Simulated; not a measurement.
YbB2:

```
Yb B
1.0
     3.25030    0.00000    0.00000
    -1.62515    2.81484    0.00000
     0.00000    0.00000    3.73150
Yb B
1 2
Direct
  0.00000 0.00000 0.00000
  0.66667 0.33333 0.50000
  0.33333 0.66667 0.50000
```

```yaml
Program: an electronic-structure code
Task: single point
Functional: PBE
Potentials_or_basis: built-in PAW
Cutoff: "420 eV (not typed: the program's choice for these potentials)"
k_mesh: 9 × 9 × 7
Occupations: fermi-dirac, width 0.05 eV
Spin: collinear spin, ferromagnetic start
Starting_moments: "[1.0, 0.0, 0.0] μB"
```

On this cell: pressure 2.3 GPa; largest force under 0.003 eV/Å; net moment 0.00 μB per cell; band gap on the k mesh none (metal or under the smearing width).

The same run follows on a disturbed copy (atoms moved at random, drawn with an rms of 0.05 Å):

```
CELL_PARAMETERS angstrom
3.25030 0.00000 0.00000
-1.62515 2.81484 0.00000
0.00000 0.00000 3.73150
ATOMIC_POSITIONS crystal
Yb 0.00711 0.00520 0.01798
B 0.65320 0.32791 0.49072
B 0.32659 0.65999 0.50286
```

Question: What does the disturbed cell give?

Answer: The energy (extrapolated to zero smearing) moves by +14.9 meV/atom; pressure 2.8 GPa; largest force 0.785 eV/Å; net moment 0.00 μB per cell; band gap on the k mesh none (metal or under the smearing width).

Forces on the atoms (eV/Å):
```
Yb  -0.240 -0.203 -0.720
B    0.291  0.074  0.673
B   -0.052  0.129  0.047
```

Stress tensor (GPa, compression positive):
```
-0.12  0.51  0.51
 0.51 -0.05  0.41
 0.51  0.41  8.49
```

Caveats: spin-orbit coupling is left out, which moves the levels of the heavy elements; without U or exact exchange the f levels are misplaced, which can close gaps and shift moments and volumes; the starting moments weren't kept.

Of two timed runs behind this (PBE single point; inputs of 3 atoms), the shorter needed 7.1 s of wall time and the longer 57 s, on 2 threads of Intel Xeon at 2.7 GHz. Launch command: `dft run input.yaml --threads 2 --pin off --max-ram 5120MiB --backend cpu --events-out ev --progress --plain --runs-dir out`. The hosts were shared with other jobs. The program was a development build.
